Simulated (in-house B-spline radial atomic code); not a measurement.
**Pb³⁺: ionisation energy by several methods**

How far do functionals differ on the ionisation energy of Pb³⁺? Each run solves Pb³⁺ and then the next ion ([Xe] 4f14 5d10).

The numbers are computed with in-house B-spline radial atomic code version 1 (scalar-relativistic (X2C), several functionals, spin-polarised; spherical all-electron atom at the radial basis limit), except any that are marked as measured or tabulated.

**1. The atom as given**

| Quantity | Value |
| --- | --- |
| element | lead (Z = 82) |
| charge | +3 |
| electrons | 79 |
| configuration | [Xe] 4f14 5d10 6s1 |
| nucleus | Fermi, rms radius 5.501 fm |

The outer shells:

[Xe] 4f14 5d10 6s1
```
[Xe] core
4f [↑↓][↑↓][↑↓][↑↓][↑↓][↑↓][↑↓]
5d [↑↓][↑↓][↑↓][↑↓][↑↓]
6s [↑ ]
```

Where spins are not typed, each open shell is filled with up spins first.

**2. TPSSh**

The run's settings:

```ini
Z = 82
electrons = 79.0
configuration = [Xe] 4f14 5d10 6s1
hamiltonian = x2c
method = tpssh
spin_polarised = True
nucleus = fermi
rms_radius = 5.5012
mass_number = 208
atomic_mass = 207.976652005
speed_of_light = 137.035999084
```

**3. LDA (PW92)**

Settings: those of step 2 with these lines changed.

```diff
@@ -4,3 +4,3 @@
 hamiltonian = x2c
-method = tpssh
+method = lda,pw
 spin_polarised = True
```

**4. CAM-B3LYP**

Settings: those of step 3 with these lines changed.

```diff
@@ -4,3 +4,3 @@
 hamiltonian = x2c
-method = lda,pw
+method = camb3lyp
 spin_polarised = True
```

**5. LDA (VWN5)**

Settings: those of step 4 with these lines changed.

```diff
@@ -4,3 +4,3 @@
 hamiltonian = x2c
-method = camb3lyp
+method = lda,vwn
 spin_polarised = True
```

**6. PBE**

Settings: those of step 5 with these lines changed.

```diff
@@ -4,3 +4,3 @@
 hamiltonian = x2c
-method = lda,vwn
+method = pbe,pbe
 spin_polarised = True
```

**7. r2SCAN**

Settings: those of step 6 with these lines changed.

```diff
@@ -4,3 +4,3 @@
 hamiltonian = x2c
-method = pbe,pbe
+method = r2scan
 spin_polarised = True
```

**8. Hartree-Fock**

Settings: those of step 7 with these lines changed.

```diff
@@ -4,3 +4,3 @@
 hamiltonian = x2c
-method = r2scan
+method = hf
 spin_polarised = True
```

Q: The tabulated ionisation energy is 42.3326 ± 0.0001 eV (measured; NIST Atomic Spectra Database). What does each method give, and which comes nearest?

The runs gave:

| method | rung | total energy (hartree) | ΔSCF (eV) | −ε highest (eV) | ΔSCF less tabulated (eV) |
| --- | --- | --- | --- | --- | --- |
| LDA (PW92) | LDA | -20871.7151 | 43.334 | 38.297 (6s up) | +1.001 |
| LDA (VWN5) | LDA | -20871.7493 | 43.341 | 38.306 (6s up) | +1.008 |
| PBE | GGA | -20884.3234 | 42.878 | 37.882 (6s up) | +0.545 |
| r2SCAN | meta-GGA | -20884.2854 | 42.639 | 38.143 (6s up) | +0.306 |
| TPSSh | global hybrid | -20883.4751 | 42.390 | 38.068 (6s up) | +0.058 |
| CAM-B3LYP | range-separated hybrid | -20885.3788 | 42.747 | 40.390 (6s up) | +0.414 |
| Hartree-Fock | Hartree-Fock | -20878.3278 | 40.562 | 40.821 (6s up) | -1.770 |

Tables give 42.3326 ± 0.0001 eV (measured; NIST Atomic Spectra Database) for the ionisation energy. TPSSh misses by +0.058 eV, the least, and Hartree-Fock by -1.770 eV (4.2 %), the most. Mean absolute error by rung (exchange-only levels left out): LDA 1.00 eV, GGA 0.55 eV, meta-GGA 0.31 eV, global hybrid 0.06 eV, range-separated hybrid 0.41 eV, Hartree-Fock 1.77 eV. Relativistic terms that these runs lack can be as large as the gaps between close methods, so the nearest may be so by luck. PBE is off by +0.545 eV. Spin-orbit coupling is left out. For the semilocal functionals minus the highest level recovers only 88 to 89 % of their own ΔSCF value, a mark of self-interaction.

Members of this set that are not shown: 1 did not converge.

**Sources of the measured values.**

From NIST Atomic Spectra Database: ionisation energy of Pb³⁺ 42.3326 eV.

Time and hardware: 7 timed runs behind this needed 0.26 to 2.5 s of wall time each (median 0.4 s), on one thread (processor not recorded).
